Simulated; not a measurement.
# CdInS₂: a line through a two-coordinate scan

How does the energy of CdInS₂ (P-3m1, No. 164; 4 atoms in the cell) vary with shift of S3 along [0 0 1], at c/a of the conventional cell at fixed volume = 1.584?

Method: DFT PBE, scalar-relativistic, plane waves, PAW.

40 further runs of the same task are left out: 40 set aside as unsound or not needed.

**1. Starting point**

The structure is trigonal, space group P-3m1 (No. 164). Conventional cell: a = 3.871 Å, b = 3.871 Å, c = 6.811 Å, α = 90.00°, β = 90.00°, γ = 120.00°. Cd (site symmetry -3m) is surrounded by 6 S at 2.78 Å. In (site symmetry -3m) is surrounded by 6 S at 2.84 Å. Around S (site symmetry 3m) lie 3 Cd at 2.78 Å and 3 In at 2.84 Å.

Coordinates:

```cif
data_structure
_symmetry_space_group_name_H-M 'P 1'
_symmetry_Int_Tables_number 1
_cell_length_a 3.8709
_cell_length_b 3.8709
_cell_length_c 6.8111
_cell_angle_alpha 90.000
_cell_angle_beta 90.000
_cell_angle_gamma 120.000
_cell_volume 88.38
loop_
_atom_site_label
_atom_site_type_symbol
_atom_site_fract_x
_atom_site_fract_y
_atom_site_fract_z
_atom_site_occupancy
Cd1 Cd 0.00000 0.00000 0.00000 1
In1 In 0.00000 0.00000 0.50000 1
S1 S 0.66667 0.33333 0.75786 1
S2 S 0.33333 0.66667 0.24214 1
```

It goes back to an entry of the Materials Project, which need not be the stable form.

It is the result of an earlier relaxation at this level (volume 22.10 Å³/atom; gap on the mesh: none (metal)).

**2. Plan of the line**

Atoms count from 1 in the order of the input.

The energy is mapped over a free internal coordinate and the cell.

First coordinate, shift of S3 along [0 0 1], its symmetry partners moved as symmetry demands (measured in the relaxed cell): 9 values from −0.333 Å. Second coordinate, c/a of the conventional cell at fixed volume: 9 values from 1.408 to 2.111.

Nothing else is relaxed (all other coordinates fixed). Energies count from the relaxed crystal. Points are written as (first, second).

**3. Point (−0.333 Å, 1.584)**

input.yaml reads:

```yaml
crystal:
  lattice:
    - [4.009243733, 0.0, 0.0]
    - [-2.0046218665, 3.4721069228, 0.0]
    - [0.0, 0.0, 6.3490383756]
  atoms:
    - { symbol: Cd, position: [0.0, 0.0, 0.0] }
    - { symbol: In, position: [0.0, 0.0, 0.5] }
    - { symbol: S, position: [0.6666666667, 0.3333333333, 0.7089643644] }
    - { symbol: S, position: [0.3333333333, 0.6666666667, 0.2910356356] }
basis:
  ecutwfc: 420
kpoints:
  mp_grid: { grid: [12, 12, 6] }
hamiltonian:
  xc: pbe
scf:
  occupations: { method: gaussian, width: 0.15 }
output:
  forces: true
  stress: true
  eigenvalues: true
  write_density: true
  write_potential: true
  elf: true
  volumetric_format: npy
```

On the command line:

```sh
$ dft run input.yaml --threads 2 --pin off --max-ram 4096MiB --backend cpu --events-out ev --progress --plain --runs-dir out
```

What it wrote, cut to the lines that bear on the results:

```text
Warning: RAYON_NUM_THREADS=2 ignored (pool sized by the plan → 2); use --threads N
[...]
Pseudopotentials: kind: paw
Pseudopotential: Cd, paw, valence charge 20, recommended cutoff 420 eV (normal), Cd.paw
Pseudopotential: In, paw, valence charge 13, recommended cutoff 420 eV (normal), In.paw
Pseudopotential: S, paw, valence charge 6, recommended cutoff 420 eV (normal), S.paw
Functional definition: PBE
[...]
Crystal: 4 atoms, lattice volume = 88.382 Å³
Basis set: ecut = 420 eV, 1749 PW (Γ), exchange–correlation on 54×54×90 points (8 copies of the dense FFT grid, shifted against one another)
Bands: 27, of which v1, the nominal top of the filled ones, is band 23 counted from 1 (22 counted from 0)
Symmetry: 12 space group operations
Space group: P-3m1 (ITA 164), of the structure as read, at distance tolerance 4.5e-5 Å
k-points: 100 of 864
[...]
SCF iter   1: F=—  HF=-15657.422777 eV  |F-HF|=—  |Δ(HF+E_count)|=         —  Δρ=2.60e-3  dr2=1.03e-2  ethr=1.77e-3  ⟨swp⟩=5.3  Hψ=10643  notcnv=0
[...]
SCF iter   7: F=-15657.420586 eV  HF=-15657.420586 eV  |F-HF|=9.30e-10  |Δ(HF+E_count)|=   3.20e-8  Δρ=4.71e-6  dr2=1.12e-8  ethr=2.22e-10  ⟨swp⟩=9.0  Hψ=18926  notcnv=0
[...]
SCF converged after 7 iterations
Free energy (F): -15657.420586 eV
[...]
E sigma→0 (E₀):  -15657.409808 eV
Entropy (-TS):   -0.021555 eV (-5.389 meV/atom)
Fermi energy:    9.868086 eV
[...]
--- Forces (eV/Å), atoms counted from 1 ---
  atom   1  Cd    -0.00000000     0.00000000     0.00000000
  atom   2  In     0.00000000     0.00000000     0.00000000
  atom   3  S     -0.00000000    -0.00000000     1.11324972
  atom   4  S     -0.00000000     0.00000000    -1.11324972
[...]
--- Stress (GPa, compression-positive) ---
        0.392968      -0.000000      -0.000000
        0.000000       0.392968       0.000000
       -0.000000      -0.000000       8.686843
  P = ⅓ Tr σ = 3.1576 GPa (31.576 kbar)
--- Band table (eV; the first three rows and the last of 100) ---
  k-point 0: bands = ["-93.0812", "-54.1761", "-54.1351", "-54.1351", "-5.5265", "-5.4817", "-5.4817", "-5.3594", "-5.3594", "-4.7756", "-3.4149", "0.8097", "0.9273", "0.9273", "1.0255", "1.0255", "3.3452", "6.9020", "6.9020", "7.3592", "7.3592", "7.4348", "7.5583", "10.6369", "13.1955", [...]
[...]
```

Wall time 7.4 s (2 threads of Intel Xeon at 2.70GHz, shared host); peak memory 0.52 GiB.

Density in a lattice plane of the grid's cell (edges 4.01 and 6.35 Å, at 0.000 of the third edge), which holds Cd and In.

Ten even steps from '0' (0.05 e/Å³) to '9' (26.61 e/Å³):
```
6420000000000024
1100000000000001
0000000000000000
0000000000000000
0000000000000000
0000000000000000
0000000000000000
1000000000000000
3210000000000012
4310000000000013
3210000000000012
1000000000000000
0000000000000000
0000000000000000
0000000000000000
0000000000000000
0000000000000000
1100000000000001
6420000000000024
9730000000000037
```
Columns run along the first of these edges and rows up along the second, over one cell in 16 and 20 even steps from the bottom left corner. Atoms in the plane (fractional): Cd at (0.00, 0.00), In at (0.00, 0.50).

ELF in the same plane.

Ten even steps from ' ' (0.00) to '@' (0.92):
```
%%##++--::....      ....::--++##
++==--::..................::--==
::::::......::--==--::......::::
..........--==******==--........
........::==**######**==::......
......::--==**######**==--::....
::::::..::--++******++--::..::::
..::::::::::--======--::::::::::
    ..::::..::......::..::::..  
      ::::......  ......::::    
    ..::::..::......::..::::..  
..::::::::::--======--::::::::::
::::::..::--++******++--::..::::
......::--==**######**==--::....
........::==**######**==::......
..........--==******==--........
::::::......::--==--::......::::
++==--::..................::--==
%%##++--::....      ....::--++##
@@%%**==::....      ....::==**%%
```
Columns run along the first of these edges and rows up along the second, over one cell in 16 and 20 even steps from the bottom left corner. Atoms in the plane (fractional): Cd at (0.00, 0.00), In at (0.00, 0.50).

Both are smooth fields of the valence electrons: close to the nuclei they are not physical.

The highest ELF values outside the cores: 0.88 in the shell around S, 0.9 Å from S.

Energy on the map's scale: 147 meV/atom.

**4. Changing settings: ecutwfc 25.7 Ry, mp_grid.shift [0.5, 0.5, 0.5], preconditioner local_kerker**

input.yaml, as its differences from that of step 3:

```diff
@@ -11,5 +11,5 @@
 basis:
-  ecutwfc: 420
+  ecutwfc: "25.7 Ry"
 kpoints:
-  mp_grid: { grid: [12, 12, 6] }
+  mp_grid: { grid: [12, 12, 6], shift: [0.5, 0.5, 0.5] }
 hamiltonian:
@@ -18,9 +18,6 @@
   occupations: { method: gaussian, width: 0.15 }
+  mixing: { preconditioner: local_kerker }
 output:
   forces: true
+  eigenvalues: true
   stress: true
-  eigenvalues: true
-  write_density: true
-  write_potential: true
-  elf: true
-  volumetric_format: npy
```

On the command line:

```sh
$ dft run input.yaml --threads 2 --pin off --max-ram 4096MiB --backend cpu --events-out ev --progress --plain --runs-dir out
```

What it wrote, cut to the lines that bear on the results:

```text
Warning: basis.ecutwfc = 349.6663132609458 eV is below the records' recommended 420 eV, and the density's cutoff is lower with it unless basis.ecutrho_ratio is high enough to keep the records' density cutoff: compare with a run at a higher cutoff
Warning: crystal.symmetry: narrowed to the stabiliser of the k-point mesh — unitary ops 12 → 4; excluded 8 operations that carry a point of the 12×12×6 mesh (shift [0.5, 0.5, 0.5]) off the mesh (the run samples exactly the mesh kpoints.mp_grid names, as under crystal.symmetry.detect: [...]
Warning: RAYON_NUM_THREADS=2 ignored (pool sized by the plan → 2); use --threads N
[...]
[... 5 set-up lines as earlier in the session ...]
[...]
Crystal: 4 atoms, lattice volume = 88.382 Å³
Basis set: ecut = 349.6663132609458 eV, 1303 PW (Γ), exchange–correlation on 50×50×80 points (8 copies of the dense FFT grid, shifted against one another)
Bands: 27, of which v1, the nominal top of the filled ones, is band 23 counted from 1 (22 counted from 0)
Symmetry: 4 space group operations
k-points: 234 of 864
[...]
SCF iter   1: F=—  HF=-15657.417043 eV  |F-HF|=—  |Δ(HF+E_count)|=         —  Δρ=2.67e-3  dr2=1.07e-2  ethr=1.77e-3  ⟨swp⟩=5.1  Hψ=24694  notcnv=0
[...]
SCF iter   6: F=-15657.414614 eV  HF=-15657.414614 eV  |F-HF|=7.28e-12  |Δ(HF+E_count)|=   3.16e-8  Δρ=3.03e-6  dr2=8.25e-9  ethr=2.22e-10  ⟨swp⟩=4.3  Hψ=21550  notcnv=0
[...]
SCF converged after 6 iterations
Free energy (F): -15657.414614 eV
[...]
E sigma→0 (E₀):  -15657.405960 eV
Entropy (-TS):   -0.017308 eV (-4.327 meV/atom)
Fermi energy:    9.831950 eV
[...]
--- Forces (eV/Å), atoms counted from 1 ---
  atom   1  Cd     0.00000000     0.00000000     0.00000000
  atom   2  In     0.00000000    -0.00000000     0.00000000
  atom   3  S      0.00539497    -0.00311479     1.14116874
  atom   4  S     -0.00539497     0.00311479    -1.14116874
[...]
--- Stress (GPa, compression-positive) ---
        0.334598       0.009222       0.001927
        0.009222       0.345247      -0.001113
        0.001927      -0.001113       8.822638
  P = ⅓ Tr σ = 3.1675 GPa (31.675 kbar)
--- Band table (eV; the first three rows and the last of 234) ---
[... band rows left out ...]
[...]
```

Run time: 14 s. Hardware: 2 threads of Intel Xeon at 2.70GHz, shared host; peak memory 0.6 GiB.

```csv
run,ending,energy change,pressure (GPa),gap (eV),force (eV/Å),cycles,time
step 3,converged,0,3.2,0.00,1.11,7,7.4 s
variant,converged,+1.5 meV/atom,3.2,0.00,1.14,6,14 s
```

Changing the cutoff, k-point mesh and mixing moves the energy by +1.5 meV/atom, and the largest force goes from 1.11 to 1.14 eV/Å. More than one kind of setting changed, and this run alone doesn't tell their shares apart. The log warns that the cutoff is under what these potentials recommend, so the shift holds truncation error.

**5. Grid point (−0.250 Å, 1.584)**

input.yaml reads:

```yaml
crystal:
  lattice:
    - [4.009243733, 0.0, 0.0]
    - [-2.0046218665, 3.4721069228, 0.0]
    - [0.0, 0.0, 6.3490383756]
  atoms:
    - { symbol: Cd, position: [0.0, 0.0, 0.0] }
    - { symbol: In, position: [0.0, 0.0, 0.5] }
    - { symbol: S, position: [0.6666666667, 0.3333333333, 0.7211797945] }
    - { symbol: S, position: [0.3333333333, 0.6666666667, 0.2788202055] }
basis:
  ecutwfc: 420
kpoints:
  mp_grid: { grid: [12, 12, 6] }
hamiltonian:
  xc: pbe
scf:
  occupations: { method: gaussian, width: 0.15 }
output:
  forces: true
  stress: true
  eigenvalues: true
```

On the command line:

```sh
$ dft run input.yaml --threads 2 --pin off --max-ram 4096MiB --backend cpu --events-out ev --progress --plain --runs-dir out
```

What it wrote, cut to the lines that bear on the results:

```text
[...]
SCF converged after 6 iterations
Free energy (F): -15657.579540 eV
[...]
E sigma→0 (E₀):  -15657.569855 eV
Entropy (-TS):   -0.019371 eV (-4.843 meV/atom)
Fermi energy:    9.869460 eV
[...]
--- Forces (eV/Å), atoms counted from 1 ---
  atom   1  Cd    -0.00000000     0.00000000     0.00000000
  atom   2  In     0.00000000     0.00000000     0.00000000
  atom   3  S      0.00000000    -0.00000000     0.94319795
  atom   4  S      0.00000000     0.00000000    -0.94319795
[...]
--- Stress (GPa, compression-positive) ---
       -0.783703       0.000000      -0.000000
       -0.000000      -0.783703      -0.000000
       -0.000000      -0.000000       7.769940
  P = ⅓ Tr σ = 2.0675 GPa (20.675 kbar)
--- Band table (eV; the first three rows and the last of 100) ---
  k-point 0: bands = ["-93.1716", "-54.2696", "-54.2258", "-54.2258", "-5.3919", "-5.3610", "-5.3610", "-5.2581", "-5.2581", "-4.6759", "-3.4388", "0.6910", "0.8090", "0.8090", "0.9319", "0.9319", "3.2604", "6.9618", "6.9618", "7.4438", "7.4456", "7.4456", "7.5529", "10.5789", "13.4995", [...]
[...]
```

Run time: 5.8 s. Hardware: 2 threads of Intel Xeon at 2.70GHz, shared host; peak memory 0.51 GiB.

On the map this point reads 107 meV/atom.

**6. Changing settings: ecutrho_ratio 4, accuracy medium, ecutwfc left out**

input.yaml, as its differences from that of step 5:

```diff
@@ -11,3 +11,3 @@
 basis:
-  ecutwfc: 420
+  ecutrho_ratio: 4
 kpoints:
@@ -20,3 +20,4 @@
   forces: true
+  eigenvalues: true
   stress: true
-  eigenvalues: true
+accuracy: medium
```

On the command line:

```sh
$ dft run input.yaml --threads 2 --pin off --max-ram 4096MiB --backend cpu --events-out ev --progress --plain --runs-dir out
```

What it wrote, cut to the lines that bear on the results:

```text
Warning: RAYON_NUM_THREADS=2 ignored (pool sized by the plan → 2); use --threads N
[...]
[... 5 set-up lines as earlier in the session ...]
[...]
Crystal: 4 atoms, lattice volume = 88.382 Å³
Basis set: ecut = 420 eV, 1749 PW (Γ), exchange–correlation on 54×54×90 points (8 copies of the dense FFT grid, shifted against one another)
Bands: 27, of which v1, the nominal top of the filled ones, is band 23 counted from 1 (22 counted from 0)
[... 2 set-up lines as earlier in the session ...]
k-points: 100 of 864
[...]
SCF iter   1: F=—  HF=-15657.581450 eV  |F-HF|=—  |Δ(HF+E_count)|=         —  Δρ=2.72e-3  dr2=9.54e-3  ethr=1.77e-3  ⟨swp⟩=5.2  Hψ=10621  notcnv=0
[...]
SCF iter   6: F=-15657.579540 eV  HF=-15657.579540 eV  |F-HF|=3.02e-8  |Δ(HF+E_count)|=   7.50e-8  Δρ=7.58e-6  dr2=6.00e-8  ethr=2.22e-10  ⟨swp⟩=6.0  Hψ=11715  notcnv=0
[...]
SCF converged after 6 iterations
Free energy (F): -15657.579540 eV
[...]
E sigma→0 (E₀):  -15657.569855 eV
Entropy (-TS):   -0.019371 eV (-4.843 meV/atom)
Fermi energy:    9.869460 eV
[...]
--- Forces (eV/Å), atoms counted from 1 ---
  atom   1  Cd    -0.00000000     0.00000000     0.00000000
  atom   2  In     0.00000000     0.00000000     0.00000000
  atom   3  S      0.00000000    -0.00000000     0.94319795
  atom   4  S      0.00000000     0.00000000    -0.94319795
[...]
--- Stress (GPa, compression-positive) ---
       -0.783703       0.000000      -0.000000
       -0.000000      -0.783703      -0.000000
       -0.000000      -0.000000       7.769940
  P = ⅓ Tr σ = 2.0675 GPa (20.675 kbar)
--- Band table (eV; the first three rows and the last of 100) ---
[... band rows left out ...]
[...]
```

Wall time 9 s (2 threads of Intel Xeon at 2.70GHz, shared host); peak memory 0.52 GiB.

```csv
run,ending,energy change,pressure (GPa),gap (eV),force (eV/Å),cycles,time
step 5,converged,0,2.1,0.00,0.94,6,5.8 s
variant,converged,0.0 meV/atom,2.1,0.00,0.94,6,9 s
```

The changed keys (ecutrho_ratio, accuracy and ecutwfc) make no visible difference here (energy 0.0 meV/atom).

**7. Grid point (−0.167 Å, 1.584)**

input.yaml, as its differences from that of step 5:

```diff
@@ -8,4 +8,4 @@
     - { symbol: In, position: [0.0, 0.0, 0.5] }
-    - { symbol: S, position: [0.6666666667, 0.3333333333, 0.7211797945] }
-    - { symbol: S, position: [0.3333333333, 0.6666666667, 0.2788202055] }
+    - { symbol: S, position: [0.6666666667, 0.3333333333, 0.7334099066] }
+    - { symbol: S, position: [0.3333333333, 0.6666666667, 0.2665900934] }
 basis:
```

On the command line:

```sh
$ dft run input.yaml --threads 2 --pin off --max-ram 4096MiB --backend cpu --events-out ev --progress --plain --runs-dir out
```

What it wrote, cut to the lines that bear on the results:

```text
[...]
SCF converged after 7 iterations
Free energy (F): -15657.709536 eV
[...]
E sigma→0 (E₀):  -15657.701301 eV
Entropy (-TS):   -0.016470 eV (-4.118 meV/atom)
Fermi energy:    9.808344 eV
[...]
--- Forces (eV/Å), atoms counted from 1 ---
  atom   1  Cd     0.00000000     0.00000000     0.00000000
  atom   2  In     0.00000000    -0.00000000     0.00000000
  atom   3  S     -0.00000000    -0.00000000     0.71804684
  atom   4  S      0.00000000     0.00000000    -0.71804684
[...]
--- Stress (GPa, compression-positive) ---
       -1.438332       0.000000      -0.000000
        0.000000      -1.438332      -0.000000
       -0.000000      -0.000000       7.069548
  P = ⅓ Tr σ = 1.3976 GPa (13.976 kbar)
--- Band table (eV; the first three rows and the last of 100) ---
  k-point 0: bands = ["-93.2373", "-54.3380", "-54.2919", "-54.2919", "-5.3023", "-5.2727", "-5.2727", "-5.1880", "-5.1880", "-4.5878", "-3.4434", "0.5907", "0.7089", "0.7089", "0.8611", "0.8611", "3.2043", "7.0162", "7.0162", "7.4440", "7.5255", "7.5255", "7.5465", "10.5598", "13.6509", [...]
[...]
```

It took 5.9 s on 2 threads of Intel Xeon at 2.70GHz, shared host; peak memory 0.52 GiB.

On the map this point reads 75 meV/atom.

**8. Grid point (−0.083 Å, 1.584)**

input.yaml, as its differences from that of step 7:

```diff
@@ -8,4 +8,4 @@
     - { symbol: In, position: [0.0, 0.0, 0.5] }
-    - { symbol: S, position: [0.6666666667, 0.3333333333, 0.7334099066] }
-    - { symbol: S, position: [0.3333333333, 0.6666666667, 0.2665900934] }
+    - { symbol: S, position: [0.6666666667, 0.3333333333, 0.7456400186] }
+    - { symbol: S, position: [0.3333333333, 0.6666666667, 0.2543599814] }
 basis:
```

On the command line:

```sh
$ dft run input.yaml --threads 2 --pin off --max-ram 4096MiB --backend cpu --events-out ev --progress --plain --runs-dir out
```

What it wrote, cut to the lines that bear on the results:

```text
Warning: RAYON_NUM_THREADS=2 ignored (pool sized by the plan → 2); use --threads N
[...]
[... 5 set-up lines as earlier in the session ...]
[...]
Crystal: 4 atoms, lattice volume = 88.382 Å³
Basis set: ecut = 420 eV, 1749 PW (Γ), exchange–correlation on 54×54×90 points (8 copies of the dense FFT grid, shifted against one another)
Bands: 27, of which v1, the nominal top of the filled ones, is band 23 counted from 1 (22 counted from 0)
[... 2 set-up lines as earlier in the session ...]
k-points: 100 of 864
[...]
SCF iter   1: F=—  HF=-15657.802283 eV  |F-HF|=—  |Δ(HF+E_count)|=         —  Δρ=2.51e-3  dr2=8.53e-3  ethr=1.77e-3  ⟨swp⟩=5.2  Hψ=10682  notcnv=0
[...]
SCF iter   7: F=-15657.800663 eV  HF=-15657.800663 eV  |F-HF|=2.40e-10  |Δ(HF+E_count)|=   3.60e-8  Δρ=3.86e-6  dr2=8.35e-9  ethr=2.22e-10  ⟨swp⟩=5.6  Hψ=10790  notcnv=0
[...]
SCF converged after 7 iterations
Free energy (F): -15657.800663 eV
[...]
E sigma→0 (E₀):  -15657.791044 eV
Entropy (-TS):   -0.019237 eV (-4.809 meV/atom)
Fermi energy:    9.704095 eV
[...]
--- Forces (eV/Å), atoms counted from 1 ---
  atom   1  Cd    -0.00000000     0.00000000     0.00000000
  atom   2  In     0.00000000    -0.00000000     0.00000000
  atom   3  S      0.00000000    -0.00000000     0.44819540
  atom   4  S     -0.00000000     0.00000000    -0.44819540
[...]
--- Stress (GPa, compression-positive) ---
       -1.635160       0.000000      -0.000000
        0.000000      -1.635160      -0.000000
       -0.000000      -0.000000       6.614626
  P = ⅓ Tr σ = 1.1148 GPa (11.148 kbar)
--- Band table (eV; the first three rows and the last of 100) ---
[... band rows left out ...]
[...]
```

It took 7.5 s on 2 threads of Intel Xeon at 2.70GHz, shared host; peak memory 0.52 GiB.

Energy on the map's scale: 52 meV/atom.

(Part 1 of 2 ends here.)
